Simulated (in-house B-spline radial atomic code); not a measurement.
# Rn⁵⁺: excited configurations

How much energy does it take to promote electrons of Rn⁵⁺ to other shells? Each configuration is solved by itself and compared with the reference.

The numbers are computed with in-house B-spline radial atomic code version 1 (Dirac-Hartree-Fock, average of configuration, Fermi nucleus, basis-set limit), except any that are marked as measured or tabulated.

**1. What is computed**

| Item | Value |
| --- | --- |
| element | radon (Z = 86) |
| charge | +5 |
| electrons | 81 |
| configuration | [Xe] 4f14 5d10 6s2 6p1 |
| Hamiltonian | Dirac-Coulomb |
| nucleus | Fermi, rms radius 5.691 fm |

The outer shells:

[Xe] 4f14 5d10 6s2 6p1
```
[Xe] core
4f [↑↓][↑↓][↑↓][↑↓][↑↓][↑↓][↑↓]
5d [↑↓][↑↓][↑↓][↑↓][↑↓]
6s [↑↓]
6p [↑ ][  ][  ]
```

The boxes draw the filling by Hund's rule, which heavy ions in jj coupling don't follow; these runs average over all states of the configuration.

Settings of the run:

```ini
Z = 86
electrons = 81.0
configuration = [Xe] 4f14 5d10 6s2 6p1
hamiltonian = dirac
method = hf
spin_polarised = False
nucleus = fermi
rms_radius = 5.6915
mass_number = 222
atomic_mass = 222.017576017
speed_of_light = 137.035999084
```

The reference is known from an earlier run: -23596.408512 hartree in all. Up to eight levels, counted from the top:

```tsv
orbital	occupation	energy (eV)	<r> (bohr)
5s1/2	2	-285.34	0.7753
5p1/2	2	-230.72	0.8182
5p3/2	4	-197.13	0.8962
5d3/2	4	-115.50	1.038
5d5/2	6	-110.80	1.071
6s1/2	2	-77.541	1.738
6p1/2	0.333333	-64.419	1.926
6p3/2	0.666667	-58.789	2.093
```

**2. Run with [Kr] 4d10 4f14 5s2 5p5 5d10 6s2 6p1 9s1**

Settings: those of step 1 with these lines changed.

```diff
@@ -2,3 +2,3 @@
 electrons = 81.0
-configuration = [Xe] 4f14 5d10 6s2 6p1
+configuration = [Kr] 4d10 4f14 5s2 5p5 5d10 6s2 6p1 9s1
 hamiltonian = dirac
```

From the run's result record (rounded, not every field):

```text
status: converged
iterations: 10
energy [hartree]: {"total": -23589.4184221, "kinetic": 27931.911719, "nuclear": -59870.9355447, "coulomb": 8759.8928477, "exact_exchange": -410.28744412}
breit [hartree]: {"gaunt": 32.85605, "retardation": -3.478529, "frequency_dependence": -0.7155675}
qed [hartree]: {"self_energy": 25.47454, "uehling": -5.757454, "wichmann_kroll": 0.2823984}
recoil [hartree]: 0.03420327
total_with_corrections [hartree]: -23540.7227833
orbitals [hartree, bohr; first row names the columns]:
  - ["name", "occ", "eps", "<r>"]
  - ["1s1/2", 2.0, -3644.0764, 0.015043]
  - ["2s1/2", 2.0, -671.71599, 0.062497]
  - ["2p1/2", 2.0, -645.25243, 0.051096]
  - ["2p3/2", 4.0, -544.02006, 0.060483]
  - ["3s1/2", 2.0, -169.71776, 0.16231]
  - ["3p1/2", 2.0, -157.7785, 0.15325]
  - ["3p3/2", 4.0, -134.61405, 0.17019]
  - ["3d3/2", 4.0, -115.45845, 0.14762]
  - ["3d5/2", 6.0, -110.65004, 0.15272]
  - ["4s1/2", 2.0, -44.17409, 0.35617]
  - ["4p1/2", 2.0, -38.873044, 0.35666]
  - ["4p3/2", 4.0, -32.971986, 0.39033]
  - ["4d3/2", 4.0, -24.408944, 0.39084]
  - ["4d5/2", 6.0, -23.299399, 0.40155]
  - ["4f5/2", 6.0, -12.05219, 0.40232]
  - ["4f7/2", 8.0, -11.786694, 0.40792]
  - ["5s1/2", 2.0, -11.087618, 0.77048]
  - ["5p1/2", 1.6667, -9.1356713, 0.81151]
  - ["5p3/2", 3.3333, -7.8849752, 0.8867]
  - ["5d3/2", 4.0, -4.8164047, 1.0194]
  - ["5d5/2", 6.0, -4.6345565, 1.0491]
  - ["6s1/2", 2.0, -3.2634902, 1.6754]
  - ["6p1/2", 0.33333, -2.7454088, 1.8397]
  - ["6p3/2", 0.66667, -2.5073587, 1.9911]
  - ["9s1/2", 1.0, -0.56794596, 7.9931]
sum_r [bohr^k]: {"-1": 696.2604, "1": 45.46071, "2": 105.3487}
energy_minus_base [hartree]: 6.99008942
energy_minus_base_with_corrections [hartree]: 6.97788779
```

It took 1.6 s on 1 thread, shared host.

energy_minus_base is the energy less that of the reference run.

**3. [Kr] 4d9 4f14 5s2 5p6 5d10 6s2 6p1 9d1**

Settings: those of step 2 with these lines changed.

```diff
@@ -2,3 +2,3 @@
 electrons = 81.0
-configuration = [Kr] 4d10 4f14 5s2 5p5 5d10 6s2 6p1 9s1
+configuration = [Kr] 4d9 4f14 5s2 5p6 5d10 6s2 6p1 9d1
 hamiltonian = dirac
```

Results of the run:

```text
status: converged
iterations: 10
energy [hartree]: {"total": -23574.2507398, "kinetic": 27918.7612813, "nuclear": -59803.5704407, "coulomb": 8718.66373625, "exact_exchange": -408.105316663}
breit [hartree]: {"gaunt": 32.84437, "retardation": -3.477059, "frequency_dependence": -0.7167657}
qed [hartree]: {"self_energy": 25.47992, "uehling": -5.758307, "wichmann_kroll": 0.2824434}
recoil [hartree]: 0.03421488
total_with_corrections [hartree]: -23525.5619223
orbitals [hartree, bohr; first row names the columns]:
  - ["name", "occ", "eps", "<r>"]
  - ["1s1/2", 2.0, -3644.8969, 0.015043]
  - ["2s1/2", 2.0, -672.56038, 0.062494]
  - ["2p1/2", 2.0, -646.10089, 0.051093]
  - ["2p3/2", 4.0, -544.86402, 0.060478]
  - ["3s1/2", 2.0, -170.44879, 0.16227]
  - ["3p1/2", 2.0, -158.5206, 0.1532]
  - ["3p3/2", 4.0, -135.34077, 0.17011]
  - ["3d3/2", 4.0, -116.19536, 0.14771]
  - ["3d5/2", 6.0, -111.38245, 0.15282]
  - ["4s1/2", 2.0, -44.684601, 0.35528]
  - ["4p1/2", 2.0, -39.35958, 0.35535]
  - ["4p3/2", 4.0, -33.419588, 0.38862]
  - ["4d3/2", 3.6, -24.920285, 0.3913]
  - ["4d5/2", 5.4, -23.80079, 0.40196]
  - ["4f5/2", 6.0, -12.527067, 0.39816]
  - ["4f7/2", 8.0, -12.256979, 0.40352]
  - ["5s1/2", 2.0, -11.36022, 0.76498]
  - ["5p1/2", 2.0, -9.320068, 0.80481]
  - ["5p3/2", 4.0, -8.0307681, 0.87933]
  - ["5d3/2", 4.0, -4.9485953, 1.0032]
  - ["5d5/2", 6.0, -4.7611114, 1.0326]
  - ["6s1/2", 2.0, -3.3119016, 1.6662]
  - ["6p1/2", 0.33333, -2.7928634, 1.8271]
  - ["6p3/2", 0.66667, -2.5531987, 1.9773]
  - ["9d3/2", 0.4, -0.42019942, 10.303]
  - ["9d5/2", 0.6, -0.41665974, 10.394]
sum_r [bohr^k]: {"-1": 695.4771, "1": 47.97295, "2": 154.2372}
energy_minus_base [hartree]: 22.1577717
energy_minus_base_with_corrections [hartree]: 22.1387488
```

Wall time 1.7 s (1 thread, shared host).

**4. Run with [Xe] 4f13 5d10 6s2 6p1 9s1**

Settings: those of step 3 with these lines changed.

```diff
@@ -2,3 +2,3 @@
 electrons = 81.0
-configuration = [Kr] 4d9 4f14 5s2 5p6 5d10 6s2 6p1 9d1
+configuration = [Xe] 4f13 5d10 6s2 6p1 9s1
 hamiltonian = dirac
```

Results of the run:

```text
status: converged
iterations: 10
energy [hartree]: {"total": -23586.245864, "kinetic": 27931.9461754, "nuclear": -59834.1706115, "coulomb": 8725.11535431, "exact_exchange": -409.136782277}
breit [hartree]: {"gaunt": 32.8835, "retardation": -3.483259, "frequency_dependence": -0.7168506}
qed [hartree]: {"self_energy": 25.48013, "uehling": -5.758098, "wichmann_kroll": 0.2824331}
recoil [hartree]: 0.03421146
total_with_corrections [hartree]: -23537.5238002
orbitals [hartree, bohr; first row names the columns]:
  - ["name", "occ", "eps", "<r>"]
  - ["1s1/2", 2.0, -3644.5359, 0.015043]
  - ["2s1/2", 2.0, -672.28255, 0.062502]
  - ["2p1/2", 2.0, -645.79925, 0.0511]
  - ["2p3/2", 4.0, -544.58538, 0.060488]
  - ["3s1/2", 2.0, -170.38564, 0.16231]
  - ["3p1/2", 2.0, -158.44166, 0.15324]
  - ["3p3/2", 4.0, -135.2784, 0.17017]
  - ["3d3/2", 4.0, -116.10636, 0.14761]
  - ["3d5/2", 6.0, -111.30066, 0.1527]
  - ["4s1/2", 2.0, -44.694334, 0.35526]
  - ["4p1/2", 2.0, -39.387419, 0.35533]
  - ["4p3/2", 4.0, -33.442245, 0.38853]
  - ["4d3/2", 4.0, -24.850662, 0.38899]
  - ["4d5/2", 6.0, -23.728813, 0.39951]
  - ["5s1/2", 2.0, -11.326427, 0.76502]
  - ["5p1/2", 2.0, -9.2859081, 0.80494]
  - ["5p3/2", 4.0, -7.9976293, 0.87952]
  - ["4f5/2", 5.5714, -12.539452, 0.39782]
  - ["4f7/2", 7.4286, -12.268828, 0.40318]
  - ["5d3/2", 4.0, -4.9154494, 1.0056]
  - ["5d5/2", 6.0, -4.7280735, 1.0351]
  - ["6s1/2", 2.0, -3.2822331, 1.6661]
  - ["6p1/2", 0.33333, -2.7623942, 1.8283]
  - ["6p3/2", 0.66667, -2.5231807, 1.9788]
  - ["9s1/2", 1.0, -0.56937315, 7.9731]
sum_r [bohr^k]: {"-1": 695.8329, "1": 45.58259, "2": 104.9999}
energy_minus_base [hartree]: 10.1626475
energy_minus_base_with_corrections [hartree]: 10.1768709
```

Run time: 1.6 s. Hardware: 1 thread, shared host.

**5. [Kr] 4d10 4f14 5s2 5p5 5d10 6s2 6p1 10p1**

Settings: those of step 4 with these lines changed.

```diff
@@ -2,3 +2,3 @@
 electrons = 81.0
-configuration = [Xe] 4f13 5d10 6s2 6p1 9s1
+configuration = [Kr] 4d10 4f14 5s2 5p5 5d10 6s2 6p1 10p1
 hamiltonian = dirac
```

Results of the run:

```text
status: converged
iterations: 11
energy [hartree]: {"total": -23589.2205122, "kinetic": 27931.6642095, "nuclear": -59866.59889, "coulomb": 8755.99643206, "exact_exchange": -410.282263857}
breit [hartree]: {"gaunt": 32.85601, "retardation": -3.478535, "frequency_dependence": -0.7155835}
qed [hartree]: {"self_energy": 25.47426, "uehling": -5.757388, "wichmann_kroll": 0.2823953}
recoil [hartree]: 0.03420279
total_with_corrections [hartree]: -23540.5251506
orbitals [hartree, bohr; first row names the columns]:
  - ["name", "occ", "eps", "<r>"]
  - ["1s1/2", 2.0, -3644.1257, 0.015043]
  - ["2s1/2", 2.0, -671.76494, 0.062497]
  - ["2p1/2", 2.0, -645.30156, 0.051096]
  - ["2p3/2", 4.0, -544.06917, 0.060483]
  - ["3s1/2", 2.0, -169.76659, 0.16231]
  - ["3p1/2", 2.0, -157.82753, 0.15325]
  - ["3p3/2", 4.0, -134.66307, 0.17019]
  - ["3d3/2", 4.0, -115.50748, 0.14762]
  - ["3d5/2", 6.0, -110.69907, 0.15272]
  - ["4s1/2", 2.0, -44.22272, 0.35617]
  - ["4p1/2", 2.0, -38.921954, 0.35665]
  - ["4p3/2", 4.0, -33.020864, 0.39033]
  - ["4d3/2", 4.0, -24.457819, 0.39084]
  - ["4d5/2", 6.0, -23.348264, 0.40155]
  - ["4f5/2", 6.0, -12.101051, 0.40232]
  - ["4f7/2", 8.0, -11.83555, 0.40791]
  - ["5s1/2", 2.0, -11.135629, 0.77049]
  - ["5p1/2", 1.6667, -9.1840933, 0.81146]
  - ["5p3/2", 3.3333, -7.933244, 0.88662]
  - ["5d3/2", 4.0, -4.8643835, 1.0193]
  - ["5d5/2", 6.0, -4.6824673, 1.0489]
  - ["6s1/2", 2.0, -3.3091768, 1.6752]
  - ["6p1/2", 0.33333, -2.7889388, 1.8432]
  - ["6p3/2", 0.66667, -2.5499032, 1.9958]
  - ["10p1/2", 0.33333, -0.38088277, 11.817]
  - ["10p3/2", 0.66667, -0.36972346, 12.192]
sum_r [bohr^k]: {"-1": 696.21, "1": 49.5364, "2": 196.5885}
energy_minus_base [hartree]: 7.18799933
energy_minus_base_with_corrections [hartree]: 7.17552047
```

It took 1.8 s on 1 thread, shared host.

**6. [Xe] 4f14 5d9 6s2 6p1 6d1**

Settings: those of step 5 with these lines changed.

```diff
@@ -2,3 +2,3 @@
 electrons = 81.0
-configuration = [Kr] 4d10 4f14 5s2 5p5 5d10 6s2 6p1 10p1
+configuration = [Xe] 4f14 5d9 6s2 6p1 6d1
 hamiltonian = dirac
```

Results of the run:

```text
status: converged
iterations: 10
energy [hartree]: {"total": -23593.8377948, "kinetic": 27937.6640529, "nuclear": -59909.1140655, "coulomb": 8788.59619153, "exact_exchange": -410.983973728}
breit [hartree]: {"gaunt": 32.8706, "retardation": -3.480701, "frequency_dependence": -0.7164078}
qed [hartree]: {"self_energy": 25.47585, "uehling": -5.757433, "wichmann_kroll": 0.2824007}
recoil [hartree]: 0.03419567
total_with_corrections [hartree]: -23545.1292919
orbitals [hartree, bohr; first row names the columns]:
  - ["name", "occ", "eps", "<r>"]
  - ["1s1/2", 2.0, -3643.6454, 0.015043]
  - ["2s1/2", 2.0, -671.32483, 0.062498]
  - ["2p1/2", 2.0, -644.85747, 0.051097]
  - ["2p3/2", 4.0, -543.62952, 0.060483]
  - ["3s1/2", 2.0, -169.34095, 0.16231]
  - ["3p1/2", 2.0, -157.40399, 0.15324]
  - ["3p3/2", 4.0, -134.23947, 0.17018]
  - ["3d3/2", 4.0, -115.07854, 0.14763]
  - ["3d5/2", 6.0, -110.27034, 0.15273]
  - ["4s1/2", 2.0, -43.807455, 0.35618]
  - ["4p1/2", 2.0, -38.509466, 0.35641]
  - ["4p3/2", 4.0, -32.609879, 0.38999]
  - ["4d3/2", 4.0, -24.037086, 0.39143]
  - ["4d5/2", 6.0, -22.927712, 0.40217]
  - ["5s1/2", 2.0, -10.831957, 0.77216]
  - ["5p1/2", 2.0, -8.805016, 0.81366]
  - ["5p3/2", 4.0, -7.5544489, 0.88984]
  - ["4f5/2", 6.0, -11.683263, 0.40274]
  - ["4f7/2", 8.0, -11.417615, 0.40835]
  - ["5d3/2", 3.6, -4.5531549, 1.0227]
  - ["5d5/2", 5.4, -4.3758075, 1.0528]
  - ["6s1/2", 2.0, -3.0248936, 1.6966]
  - ["6p1/2", 0.33333, -2.5231151, 1.8705]
  - ["6p3/2", 0.66667, -2.2970228, 2.0281]
  - ["6d3/2", 0.4, -1.5205881, 2.6206]
  - ["6d5/2", 0.6, -1.4948678, 2.6735]
sum_r [bohr^k]: {"-1": 696.7044, "1": 40.08392, "2": 42.34249}
energy_minus_base [hartree]: 2.57071679
energy_minus_base_with_corrections [hartree]: 2.57137912
```

Run time: 1.5 s. Hardware: 1 thread, shared host.

Radial density 4πr²n(r) and radial functions P(r) = rR(r):

```tsv
r (bohr)	4πr²n	5d5/2	6p3/2	6d5/2
0.00177	34.42	0.0000	0.0026	0.0000
0.00278	58.51	0.0002	0.0060	0.0001
0.00437	90.11	0.0006	0.0131	0.0002
0.00686	119.3	0.0022	0.0276	0.0008
0.0108	128.5	0.0076	0.0546	0.0028
0.0169	115.9	0.0239	0.0961	0.0089
0.0265	123.6	0.0687	0.1400	0.0256
0.0417	161.2	0.1705	0.1369	0.0636
0.0654	142.4	0.3286	0.0147	0.1223
0.103	142.5	0.4032	-0.1788	0.1492
0.161	136.5	0.0973	-0.1279	0.0333
0.253	93.95	-0.4944	0.2339	-0.1854
0.398	93.08	-0.3986	0.1432	-0.1321
0.624	35.33	0.6192	-0.4163	0.2529
0.981	22.03	1.1233	-0.1307	0.2930
1.54	6.286	0.6001	0.7261	-0.2976
2.42	1.585	0.1092	0.6894	-0.7307
3.80	0.1880	0.0047	0.1588	-0.4059
5.96	0.002470	0.0000	0.0063	-0.0513
9.36	4.693e-07	0.0000	0.0000	-0.0007
```

On the record's full grid the radial density has clear maxima near r = 0.011, 0.042, 0.13, 0.32 bohr.

**7. [Xe] 4f14 5d9 6s2 6p1 9g1**

Settings: those of step 6 with these lines changed.

```diff
@@ -2,3 +2,3 @@
 electrons = 81.0
-configuration = [Xe] 4f14 5d9 6s2 6p1 6d1
+configuration = [Xe] 4f14 5d9 6s2 6p1 9g1
 hamiltonian = dirac
```

Results of the run:

```text
status: converged
iterations: 10
energy [hartree]: {"total": -23592.5616191, "kinetic": 27936.4605652, "nuclear": -59880.2006686, "coulomb": 8762.08074324, "exact_exchange": -410.902258876}
breit [hartree]: {"gaunt": 32.8704, "retardation": -3.480646, "frequency_dependence": -0.7164208}
qed [hartree]: {"self_energy": 25.47618, "uehling": -5.757503, "wichmann_kroll": 0.282404}
recoil [hartree]: 0.03419352
total_with_corrections [hartree]: -23543.8530117
orbitals [hartree, bohr; first row names the columns]:
  - ["name", "occ", "eps", "<r>"]
  - ["1s1/2", 2.0, -3643.9832, 0.015043]
  - ["2s1/2", 2.0, -671.66336, 0.062498]
  - ["2p1/2", 2.0, -645.19593, 0.051097]
  - ["2p3/2", 4.0, -543.96793, 0.060483]
  - ["3s1/2", 2.0, -169.67734, 0.16231]
  - ["3p1/2", 2.0, -157.74043, 0.15324]
  - ["3p3/2", 4.0, -134.5756, 0.17018]
  - ["3d3/2", 4.0, -115.41494, 0.14763]
  - ["3d5/2", 6.0, -110.60665, 0.15272]
  - ["4s1/2", 2.0, -44.141301, 0.35617]
  - ["4p1/2", 2.0, -38.843016, 0.3564]
  - ["4p3/2", 4.0, -32.943125, 0.38997]
  - ["4d3/2", 4.0, -24.369835, 0.39141]
  - ["4d5/2", 6.0, -23.260357, 0.40215]
  - ["5s1/2", 2.0, -11.158376, 0.77186]
  - ["5p1/2", 2.0, -9.1297059, 0.81335]
  - ["5p3/2", 4.0, -7.8777627, 0.88939]
  - ["4f5/2", 6.0, -12.016179, 0.40267]
  - ["4f7/2", 8.0, -11.750478, 0.40828]
  - ["5d3/2", 3.6, -4.8729166, 1.0214]
  - ["5d5/2", 5.4, -4.6949485, 1.0512]
  - ["6s1/2", 2.0, -3.3223963, 1.6807]
  - ["6p1/2", 0.33333, -2.8089187, 1.8438]
  - ["6p3/2", 0.66667, -2.5732062, 1.9938]
  - ["9g7/2", 0.44444, -0.22626656, 18.147]
  - ["9g9/2", 0.55556, -0.22632425, 18.141]
sum_r [bohr^k]: {"-1": 696.3681, "1": 55.49459, "2": 406.7619}
energy_minus_base [hartree]: 3.8468925
energy_minus_base_with_corrections [hartree]: 3.84765939
```

It took 1.9 s on 1 thread, shared host.

**8. All configurations in order**

| net move | configuration | energy above the reference (eV) | with Breit, QED, recoil (eV) | largest <r> (bohr) |
| --- | --- | --- | --- | --- |
| 5d → 6d | [Xe] 4f14 5d9 6s2 6p1 6d1 | 69.953 | 69.971 | 2.67 |
| 5d → 9g | [Xe] 4f14 5d9 6s2 6p1 9g1 | 104.68 | 104.70 | 18.1 |
| 5p → 9s | [Kr] 4d10 4f14 5s2 5p5 5d10 6s2 6p1 9s1 | 190.21 | 189.88 | 7.99 |
| 5p → 10p | [Kr] 4d10 4f14 5s2 5p5 5d10 6s2 6p1 10p1 | 195.60 | 195.26 | 12.2 |
| 4f → 9s | [Xe] 4f13 5d10 6s2 6p1 9s1 | 276.54 | 276.93 | 7.97 |
| 4d → 9d | [Kr] 4d9 4f14 5s2 5p6 5d10 6s2 6p1 9d1 | 602.94 | 602.43 | 10.4 |

Quantum defects of the promoted electron, δ = n − ζ/√(−2ε) with ζ = 6 and ε its orbital energy in hartree:

| promotion | δ |
| --- | --- |
| 5d → 9g | 0.081 |
| 5p → 9s | 3.370 |
| 5p → 10p | 3.057 |
| 4f → 9s | 3.377 |
| 4d → 9d | 2.438 |

The lowest of them is 5d → 6d at 69.953 eV and the highest 4d → 9d at 602.94 eV. 6 of them lie more than 2 % above the ionisation threshold that Koopmans' theorem gives (58.789 eV), where such states can decay by emitting an electron. Of those tabulated, the defect is largest for 9s (3.38) and least for 9g (0.08): low angular momentum penetrates the core, high angular momentum stays outside it. Two partly filled shells share a symmetry and can mix in the average, which may lower the energy, for: 5d → 6d; 5p → 9s; 5p → 10p; 4d → 9d. These are averages over configurations, without correlation, not spectroscopic levels.
